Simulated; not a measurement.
# W₃N₄: a line through a two-coordinate scan

Aim: follow the energy of W3N4 (Pm-3m, No. 221; 7 atoms in the cell) along one coordinate, normal strain along z, with the other held at engineering shear strain xz = −7.0 %.

Method: DFT PBEsol, scalar-relativistic, plane waves, PAW.

1 further run of the same task is left out (for a known fault of the program).

## 1. The system as given

It takes space group Pm-3m (No. 221, cubic). The conventional cell has a = 4.180 Å, b = 4.180 Å, c = 4.180 Å, α = 90.00°, β = 90.00°, γ = 90.00°. W (site symmetry 4/mmm) has 6 N at 2.09 Å as nearest neighbours. N (site symmetry m-3m) is surrounded by 6 W at 2.09 Å. Around N (site symmetry 4/mmm) lie 4 W at 2.09 Å.

As a file:

```cif
data_structure
_symmetry_space_group_name_H-M 'Pm-3m'
_symmetry_Int_Tables_number 221
_cell_length_a 4.1802
_cell_length_b 4.1802
_cell_length_c 4.1802
_cell_angle_alpha 90.000
_cell_angle_beta 90.000
_cell_angle_gamma 90.000
_cell_volume 73.05
loop_
_atom_site_label
_atom_site_type_symbol
_atom_site_symmetry_multiplicity
_atom_site_Wyckoff_symbol
_atom_site_fract_x
_atom_site_fract_y
_atom_site_fract_z
_atom_site_occupancy
W1 W 3 c 0.50000 0.50000 0.00000 1
N1 N 1 b 0.50000 0.50000 0.50000 1
N2 N 3 d 0.50000 0.00000 0.00000 1
```

This cell was relaxed beforehand with the same method: volume 10.44 Å³/atom, gap on the mesh none (metal).

## 2. The scan

The energy is mapped over two homogeneous strains (x along [1 0 0], y along [0 1 0], z along [0 0 1] of the conventional cell).

- engineering shear strain xz: 9 values from −14.0 to 14.0 %
- normal strain along z: 9 values from −7.00 to 7.00 %

Nothing else is relaxed (symmetry fixes all fractional coordinates). Energies count from the relaxed crystal. Points are written as (first, second).

## 3. Grid point (−7.0 %, −7.00 %)

File input.yaml:

```yaml
crystal:
  lattice:
    - [4.1802152799, 0.0, -0.1463075348]
    - [0.0, 4.1802152799, 0.0]
    - [-0.1463075348, 0.0, 3.8876002103]
  atoms:
    - { symbol: W, position: [0.5, 0.5, 0.0] }
    - { symbol: W, position: [0.0, 0.5, 0.5] }
    - { symbol: W, position: [0.5, 0.0, 0.5] }
    - { symbol: "N", position: [0.5, 0.5, 0.5] }
    - { symbol: "N", position: [0.5, 0.0, 0.0] }
    - { symbol: "N", position: [0.0, 0.5, 0.0] }
    - { symbol: "N", position: [0.0, 0.0, 0.5] }
basis:
  ecutwfc: 520.0
kpoints:
  mp_grid: { grid: [10, 10, 10] }
hamiltonian:
  xc: pbesol
  pseudopotentials: { kind: paw, paw: { folder: soft_1 } }
scf:
  occupations: { method: gaussian, width: 0.15 }
output:
  forces: true
  stress: true
  eigenvalues: true
  write_density: true
  write_potential: true
  elf: true
  volumetric_format: npy
```

Started as:

```
$ dft run input.yaml --threads 4 --pin off --max-ram 8192MiB --backend cpu --events-out ev --progress --plain --runs-dir out
```

Log:

```text
Warning: <dir> the record states the generating functional pbe (its physics header spells it `PBE`), which answers neither for hamiltonian.xc's functional nor for the pbesol family's — results may be inconsistent (PPs are generated against a specific XC)
Warning: <dir> the record states the generating functional pbe (its physics header spells it `PBE`), which answers neither for hamiltonian.xc's functional nor for the pbesol family's — results may be inconsistent (PPs are generated against a specific XC)
Warning: RAYON_NUM_THREADS=4 ignored (pool sized by the plan → 4); use --threads N
Engine: dft, aarch64-unknown-linux-gnu
Pseudopotentials: kind: paw
Pseudopotential: W, paw, valence charge 14, recommended cutoff 420 eV (normal), <dir>
Pseudopotential: N, paw, valence charge 5, recommended cutoff 420 eV (normal), <dir>
Functional definition: PBEsol
  exchange = pbesol_x
  correlation = pbesol_c
Crystal: 7 atoms, lattice volume = 67.843 Å³
Basis set: ecut = 520 eV, 1829 PW (Γ), exchange–correlation on 64×64×60 points (8 copies of the dense FFT grid, shifted against one another)
Bands: 38, of which v1, the nominal top of the filled ones, is band 31 counted from 1 (30 counted from 0)
Symmetry: 4 space group operations
Space group: P2/m (ITA 10), of the structure as read, at distance tolerance 4.1e-5 Å
k-points: 312 of 1000
Non-local potential: W, projectors of the file, l = 0: 3, l = 1: 2, l = 2: 2, l = 3: 1
Non-local potential: N, projectors of the file, l = 0: 2, l = 1: 2, l = 2: 1
PAW form: soft (Blöchl's): semilocal exchange-correlation on the pseudo side does not see the compensation charge
PAW frozen core: W, regenerated for the run's functional, and the local potential with it (the file was generated under x = pbe(κ = 0.804, μ = 0.2195149727645171), c = pbe(β = 0.06672455060314922))
PAW frozen core: N, regenerated for the run's functional, and the local potential with it (the file was generated under x = pbe(κ = 0.804, μ = 0.2195149727645171), c = pbe(β = 0.06672455060314922))
PAW one-centre angular grid: W, 590 points (default); XC on 64 Gauss nodes
PAW one-centre angular grid: N, 110 points (default); XC on 64 Gauss nodes
Initial density: superposition of atomic densities (chi_scale 0.1, normalization cell, long waves kept (reshape's long-wave potential 0.00 eV rms))
Initial wavefunctions: pseudopotential atomic-orbital guess
Functional: x = pbesol(κ = 0.804, μ = 0.12345679012345678), c = pbesol(β = 0.046)
SCF iter   1: F=—  HF=-32290.406708 eV  |F-HF|=—  |Δ(HF+E_count)|=         —  Δρ=1.34e-1  dr2=1.34e1  ethr=3.10e-3  ⟨swp⟩=6.2  Hψ=48859  notcnv=0
preconditioner: auto → Kerker (q_TF=auto, 2.688 Å⁻¹)  [metal: Δε(μ)=0.001 eV  Ē_g=10.781 eV  σ=0.150 eV  W_gap=0.00  n_scr=22 (ndim 8)  ℏωp=27.8 eV  f_vac=0.000  D(μ)=2.31/eV (n_scr^D=18)]
SCF iter   2: F=—  HF=-32287.660257 eV  |F-HF|=—  |Δ(HF+E_count)|=    2.75e0  Δρ=6.04e-2  dr2=2.66e0  ethr=3.10e-3  ⟨swp⟩=2.8  Hψ=22854  notcnv=0  defer=307
SCF iter   3: F=—  HF=-32286.985954 eV  |F-HF|=—  |Δ(HF+E_count)|=   6.74e-1  Δρ=1.36e-2  dr2=7.85e-2  ethr=3.10e-3  ⟨swp⟩=2.2  Hψ=20063  notcnv=0  defer=314
SCF iter   4: F=—  HF=-32286.973935 eV  |F-HF|=—  |Δ(HF+E_count)|=   1.20e-2  Δρ=2.93e-3  dr2=9.97e-3  ethr=1.27e-4  ⟨swp⟩=2.4  Hψ=21148  notcnv=0  defer=305
SCF iter   5: F=—  HF=-32286.974063 eV  |F-HF|=—  |Δ(HF+E_count)|=   1.28e-4  Δρ=1.29e-3  dr2=2.31e-3  ethr=1.61e-5  ⟨swp⟩=2.0  Hψ=16600  notcnv=0  defer=305
SCF iter   6: F=—  HF=-32286.974151 eV  |F-HF|=—  |Δ(HF+E_count)|=   8.82e-5  Δρ=3.60e-4  dr2=1.46e-4  ethr=3.72e-6  ⟨swp⟩=2.0  Hψ=16283  notcnv=0  defer=305
SCF iter   7: F=—  HF=-32286.974171 eV  |F-HF|=—  |Δ(HF+E_count)|=   1.95e-5  Δρ=6.48e-5  dr2=3.19e-6  ethr=2.35e-7  ⟨swp⟩=2.0  Hψ=17088  notcnv=0  defer=305
SCF iter   8: F=—  HF=-32286.974124 eV  |F-HF|=—  |Δ(HF+E_count)|=   4.66e-5  Δρ=1.65e-5  dr2=1.45e-7  ethr=5.14e-9  ⟨swp⟩=2.3  Hψ=20648  notcnv=0  defer=305
SCF iter   9: F=-32286.974124 eV  HF=-32286.974124 eV  |F-HF|=9.79e-10  |Δ(HF+E_count)|=   8.85e-9  Δρ=1.94e-6  dr2=2.44e-9  ethr=1.61e-10  ⟨swp⟩=15.1  Hψ=86549  notcnv=0
SCF 1 converged in 9 iterations: F = -32286.974124 eV  dr2 = 2.44e-9
SCF converged after 9 iterations
Free energy (F): -32286.974124 eV
Harris-Foulkes:  -32286.974124 eV  (|F-HF|=9.79e-10)
Internal energy: -32286.942821 eV  (E = F + TS)
E sigma→0 (E₀):  -32286.958472 eV
Entropy (-TS):   -0.031303 eV (-4.472 meV/atom)
Fermi energy:    20.786724 eV
--- Per-component energies (eV) ---
  E_band       = -186.489565
  E_kinetic    = 1808.257629
  E_local      = -2544.417372  (includes V_loc(G=0)·N_el)
  E_nonlocal   = 74.415871
  E_hartree    = 1027.340515
  E_xc         = -1040.574847
  E_vxc        = -1002.757274  (∫ρ·V_xc dr)
  E_paw        = -25849.029998  (= ΣΔE_a)
  E_vpaw       = -576.669568  (= ΣTr[D̂ρ^β])
  E_aug_tail   = -0.000014  (compensation charges beyond the density's cutoff)
  E_ewald      = -5763.712572
  E_core_change = 0.777968  (= ΣΔE_core)
  E_smearing   = -0.031303  (= −TS)
  E_closure    = -0.000000  (closes the sum)
  Σ components = -32286.974124   (vs F -32286.974124, Δ=0.00e0)
--- Forces (eV/Å), atoms counted from 1 ---
  atom   1  W      0.00000000    -0.00000000     0.00000000
  atom   2  W      0.00000000     0.00000000     0.00000000
  atom   3  W     -0.00000000    -0.00000000     0.00000000
  atom   4  N      0.00000000    -0.00000000     0.00000000
  atom   5  N     -0.00000000    -0.00000000     0.00000000
  atom   6  N      0.00000000     0.00000000     0.00000000
  atom   7  N     -0.00000000     0.00000000     0.00000000
  max |Σ_I F_I| component: 6.31e-29 eV/Å
--- Stress (GPa, compression-positive) ---
       13.106080      -0.000000       4.310174
       -0.000000      12.004783      -0.000000
        4.310174      -0.000000      88.355789
  P = ⅓ Tr σ = 37.8222 GPa (378.222 kbar)
--- Band table (eV; the first three rows and the last of 312) ---
  k-point 0: bands = ["-54.7327", "-54.6329", "-54.5972", "-19.7280", "-19.5573", "-19.4790", "-19.0388", "-18.8729", "-18.8598", "-18.8249", "-18.7251", "-18.6257", "0.5492", "2.8453", "3.7627", "4.5772", "13.8441", "13.8581", "14.5678", "14.6914", "14.8061", "15.0222", "16.0857", "16.1893", "16.9084", "17.2403", "17.2417", "17.7153", "18.4329", "18.5280", "19.1178", "19.5004", "19.7903", "20.1710", "20.5934", "20.6271", "22.3642", "23.5735"]
  k-point 1: bands = ["-54.7299", "-54.6340", "-54.5989", "-19.7106", "-19.5429", "-19.4686", "-19.0423", "-18.8878", "-18.8659", "-18.8314", "-18.7341", "-18.6479", "0.6753", "2.9580", "3.8875", "4.5813", "13.7419", "13.7527", "14.3438", "14.4066", "14.4886", "14.9687", "16.0799", "16.5281", "16.5824", "16.9574", "17.3289", "17.4430", "18.0555", "18.1106", "18.7125", "19.8254", "20.1806", "20.4749", "20.7514", "21.2402", "22.5958", "23.5758"]
  k-point 2: bands = ["-54.7215", "-54.6379", "-54.6032", "-19.6601", "-19.5021", "-19.4385", "-19.0510", "-18.9374", "-18.8884", "-18.8471", "-18.7543", "-18.7051", "1.0271", "3.2735", "4.2397", "4.5909", "13.2760", "13.4853", "13.4899", "14.0887", "14.1249", "14.8763", "15.0518", "15.5894", "16.5963", "16.6450", "17.5941", "17.6043", "18.0149", "18.0762", "18.2639", "19.7188", "20.3808", "21.4572", "21.5605", "22.1493", "22.9188", "23.5813"]
  k-point 311: bands = ["-54.6785", "-54.6661", "-54.6167", "-20.1367", "-19.4994", "-19.4855", "-19.2068", "-18.9260", "-18.8459", "-18.6392", "-18.6097", "-18.5478", "4.1420", "6.0388", "6.1457", "6.4405", "9.1258", "9.2813", "9.3322", "11.3804", "11.7875", "12.1796", "12.2322", "12.7521", "13.0206", "13.1454", "17.0324", "18.5826", "21.4092", "21.9953", "22.2327", "22.7782", "22.9112", "23.3867", "24.2388", "24.3095", "24.4602", "26.5312"]
```

Wall time 43 s (4 threads of Arm Neoverse N1, shared host); peak memory 0.93 GiB.

Density in a lattice plane of the grid's cell (edges 4.18 and 3.89 Å, at 0.500 of the third edge), which holds W and N.

Ten even steps from '0' (0.35 e/Å³) to '9' (5.77 e/Å³):
```
654210013799999631001245
442100012578886410001234
221000001234443100000112
110000000011111000000001
211000000001110000000011
543210000012221100000134
887421000124443100001468
999631001245654310013689
899741001355555310014799
998631001345654210013699
886410000134442100012478
543100000112221000001234
211000000001110000000011
110000000011111000000001
221100000134443210000012
443210001468887521000124
654210013699999731001245
554310013799999731001345
```
Columns run along the first of these edges and rows up along the second, over one cell in 24 and 18 even steps from the bottom left corner. Atoms in the plane (fractional): W at (0.50, 0.00), W at (1.00, 0.50), N at (0.50, 0.50), N at (0.00, 0.00).

ELF in the same plane.

Ten even steps from '0' (0.03) to '9' (0.78):
```
358985236874357862369975
899974236888788742368999
998764224667766422257899
544433322333333222234555
333322333344555433222233
776642235788999864223467
788863247999899985224788
347863259985347995236875
026863259952025995236862
357863259974358995236874
788742258999899974236888
776432246899988753224667
333222233455544333322333
555543222233333322333444
999875222466776642246789
899986324788788863247999
357996326875347863258985
026996236862126863269962
```
Columns run along the first of these edges and rows up along the second, over one cell in 24 and 18 even steps from the bottom left corner. Atoms in the plane (fractional): W at (0.50, 0.00), W at (1.00, 0.50), N at (0.50, 0.50), N at (0.00, 0.00).

Both are smooth fields of the valence electrons: close to the nuclei they are not physical.

The highest ELF values outside the cores: 0.82 in the shell around N, 0.6 Å from N.

That is 188 meV/atom from the zero.

## 4. The run at (−7.0 %, −5.25 %)

Changes to input.yaml since step 3:

```diff
@@ -4,3 +4,3 @@
     - [0.0, 4.1802152799, 0.0]
-    - [-0.1463075348, 0.0, 3.8876002103]
+    - [-0.1463075348, 0.0, 3.9607539777]
   atoms:
@@ -26,5 +26 @@
   eigenvalues: true
-  write_density: true
-  write_potential: true
-  elf: true
-  volumetric_format: npy
```

Started as:

```
$ dft run input.yaml --threads 4 --pin off --max-ram 8192MiB --backend cpu --events-out ev --progress --plain --runs-dir out
```

Log, shortened:

```text
Warning: <dir> the record states the generating functional pbe (its physics header spells it `PBE`), which answers neither for hamiltonian.xc's functional nor for the pbesol family's — results may be inconsistent (PPs are generated against a specific XC)
[...]
Warning: RAYON_NUM_THREADS=4 ignored (pool sized by the plan → 4); use --threads N
[...]
[... 4 set-up lines as earlier in the session ...]
[...]
Crystal: 7 atoms, lattice volume = 69.122 Å³
Basis set: ecut = 520 eV, 1853 PW (Γ), exchange–correlation on 64×64×60 points (8 copies of the dense FFT grid, shifted against one another)
Bands: 38, of which v1, the nominal top of the filled ones, is band 31 counted from 1 (30 counted from 0)
[... 2 set-up lines as earlier in the session ...]
k-points: 312 of 1000
[...]
SCF iter   1: F=—  HF=-32290.851806 eV  |F-HF|=—  |Δ(HF+E_count)|=         —  Δρ=1.30e-1  dr2=1.31e1  ethr=3.10e-3  ⟨swp⟩=6.0  Hψ=48755  notcnv=0
[...]
SCF iter   9: F=-32287.562548 eV  HF=-32287.562548 eV  |F-HF|=1.47e-9  |Δ(HF+E_count)|=   1.74e-8  Δρ=2.11e-6  dr2=3.12e-9  ethr=1.61e-10  ⟨swp⟩=10.6  Hψ=49008  notcnv=0
[...]
SCF converged after 9 iterations
Free energy (F): -32287.562548 eV
[...]
E sigma→0 (E₀):  -32287.547264 eV
Entropy (-TS):   -0.030569 eV (-4.367 meV/atom)
Fermi energy:    20.357627 eV
[...]
--- Forces (eV/Å), atoms counted from 1 ---
  atom   1  W      0.00000000     0.00000000     0.00000000
  atom   2  W      0.00000000     0.00000000     0.00000000
  atom   3  W      0.00000000     0.00000000     0.00000000
  atom   4  N      0.00000000     0.00000000     0.00000000
  atom   5  N      0.00000000     0.00000000     0.00000000
  atom   6  N      0.00000000     0.00000000     0.00000000
  atom   7  N      0.00000000     0.00000000     0.00000000
[...]
--- Stress (GPa, compression-positive) ---
        9.666841       0.000000       4.572409
        0.000000       8.552933       0.000000
        4.572409       0.000000      59.623445
  P = ⅓ Tr σ = 25.9477 GPa (259.477 kbar)
--- Band table (eV; the first three rows and the last of 312) ---
[...]
```

It took 32 s on 4 threads of Arm Neoverse N1, shared host; peak memory 0.96 GiB.

On the map this point reads 104 meV/atom.

## 5. Grid point (−7.0 %, −3.50 %)

Changes to input.yaml since step 4:

```diff
@@ -4,3 +4,3 @@
     - [0.0, 4.1802152799, 0.0]
-    - [-0.1463075348, 0.0, 3.9607539777]
+    - [-0.1463075348, 0.0, 4.0339077451]
   atoms:
```

Started as:

```
$ dft run input.yaml --threads 4 --pin off --max-ram 8192MiB --backend cpu --events-out ev --progress --plain --runs-dir out
```

Log, shortened:

```text
[...]
SCF converged after 9 iterations
Free energy (F): -32287.940628 eV
[...]
E sigma→0 (E₀):  -32287.925035 eV
Entropy (-TS):   -0.031185 eV (-4.455 meV/atom)
Fermi energy:    19.938740 eV
[...]
--- Forces (eV/Å), atoms counted from 1 ---
  atom   1  W      0.00000000     0.00000000     0.00000000
  atom   2  W      0.00000000     0.00000000    -0.00000000
  atom   3  W      0.00000000     0.00000000     0.00000000
  atom   4  N      0.00000000     0.00000000     0.00000000
  atom   5  N      0.00000000     0.00000000     0.00000000
  atom   6  N      0.00000000     0.00000000    -0.00000000
  atom   7  N      0.00000000     0.00000000     0.00000000
[...]
--- Stress (GPa, compression-positive) ---
        6.566394      -0.000000       4.509134
       -0.000000       5.470802       0.000000
        4.509134       0.000000      35.631971
  P = ⅓ Tr σ = 15.8897 GPa (158.897 kbar)
--- Band table (eV; the first three rows and the last of 312) ---
[...]
```

Run time: 34 s. Hardware: 4 threads of Arm Neoverse N1, shared host; peak memory 0.97 GiB.

That is 50 meV/atom from the zero.

## 6. Point (−7.0 %, −1.75 %)

Changes to input.yaml since step 5:

```diff
@@ -4,3 +4,3 @@
     - [0.0, 4.1802152799, 0.0]
-    - [-0.1463075348, 0.0, 4.0339077451]
+    - [-0.1463075348, 0.0, 4.1070615125]
   atoms:
```

Started as:

```
$ dft run input.yaml --threads 4 --pin off --max-ram 8192MiB --backend cpu --events-out ev --progress --plain --runs-dir out
```

Log, shortened:

```text
[...]
SCF converged after 9 iterations
Free energy (F): -32288.145794 eV
[...]
E sigma→0 (E₀):  -32288.129166 eV
Entropy (-TS):   -0.033257 eV (-4.751 meV/atom)
Fermi energy:    19.521895 eV
[...]
--- Forces (eV/Å), atoms counted from 1 ---
  atom   1  W      0.00000000     0.00000000     0.00000000
  atom   2  W      0.00000000     0.00000000    -0.00000000
  atom   3  W      0.00000000     0.00000000     0.00000000
  atom   4  N     -0.00000000     0.00000000     0.00000000
  atom   5  N      0.00000000     0.00000000     0.00000000
  atom   6  N      0.00000000     0.00000000    -0.00000000
  atom   7  N     -0.00000000     0.00000000    -0.00000000
[...]
--- Stress (GPa, compression-positive) ---
        3.568599      -0.000000       4.037732
       -0.000000       2.433426      -0.000000
        4.037732      -0.000000      16.205471
  P = ⅓ Tr σ = 7.4025 GPa (74.025 kbar)
--- Band table (eV; the first three rows and the last of 312) ---
[...]
```

It took 33 s on 4 threads of Arm Neoverse N1, shared host; peak memory 0.97 GiB.

That is 20 meV/atom from the zero.

## 7. The run at (−7.0 %, 0.00 %)

Changes to input.yaml since step 6:

```diff
@@ -4,3 +4,3 @@
     - [0.0, 4.1802152799, 0.0]
-    - [-0.1463075348, 0.0, 4.1070615125]
+    - [-0.1463075348, 0.0, 4.1802152799]
   atoms:
```

Started as:

```
$ dft run input.yaml --threads 4 --pin off --max-ram 8192MiB --backend cpu --events-out ev --progress --plain --runs-dir out
```

Log, shortened:

```text
Warning: <dir> the record states the generating functional pbe (its physics header spells it `PBE`), which answers neither for hamiltonian.xc's functional nor for the pbesol family's — results may be inconsistent (PPs are generated against a specific XC)
[...]
Warning: RAYON_NUM_THREADS=4 ignored (pool sized by the plan → 4); use --threads N
[...]
[... 4 set-up lines as earlier in the session ...]
[...]
Crystal: 7 atoms, lattice volume = 72.956 Å³
Basis set: ecut = 520 eV, 1963 PW (Γ), exchange–correlation on 64×64×64 points (8 copies of the dense FFT grid, shifted against one another)
Bands: 38, of which v1, the nominal top of the filled ones, is band 31 counted from 1 (30 counted from 0)
Symmetry: 8 space group operations
Space group: Cmmm (ITA 65), of the structure as read, at distance tolerance 4.2e-5 Å
k-points: 186 of 1000
[...]
SCF iter   1: F=—  HF=-32291.221412 eV  |F-HF|=—  |Δ(HF+E_count)|=         —  Δρ=1.21e-1  dr2=1.27e1  ethr=3.10e-3  ⟨swp⟩=5.8  Hψ=28774  notcnv=0
[...]
SCF iter   9: F=-32288.211861 eV  HF=-32288.211861 eV  |F-HF|=5.86e-10  |Δ(HF+E_count)|=   1.06e-8  Δρ=2.23e-6  dr2=4.23e-9  ethr=1.61e-10  ⟨swp⟩=10.2  Hψ=28546  notcnv=0
[...]
SCF converged after 9 iterations
Free energy (F): -32288.211861 eV
[...]
E sigma→0 (E₀):  -32288.194476 eV
Entropy (-TS):   -0.034769 eV (-4.967 meV/atom)
Fermi energy:    19.109574 eV
[...]
--- Forces (eV/Å), atoms counted from 1 ---
  atom   1  W      0.00000000     0.00000000     0.00000000
  atom   2  W      0.00000000     0.00000000    -0.00000000
  atom   3  W      0.00000000     0.00000000     0.00000000
  atom   4  N      0.00000000     0.00000000     0.00000000
  atom   5  N     -0.00000000     0.00000000     0.00000000
  atom   6  N      0.00000000     0.00000000    -0.00000000
  atom   7  N      0.00000000     0.00000000    -0.00000000
[...]
--- Stress (GPa, compression-positive) ---
        0.665934       0.000000       3.700589
        0.000000      -0.612753       0.000000
        3.700589       0.000000       0.665934
  P = ⅓ Tr σ = 0.2397 GPa (2.397 kbar)
--- Band table (eV; the first three rows and the last of 186) ---
[...]
```

Wall time 20 s (4 threads of Arm Neoverse N1, shared host); peak memory 0.74 GiB.

On the map this point reads 11 meV/atom.

[end of part 1 of 2]
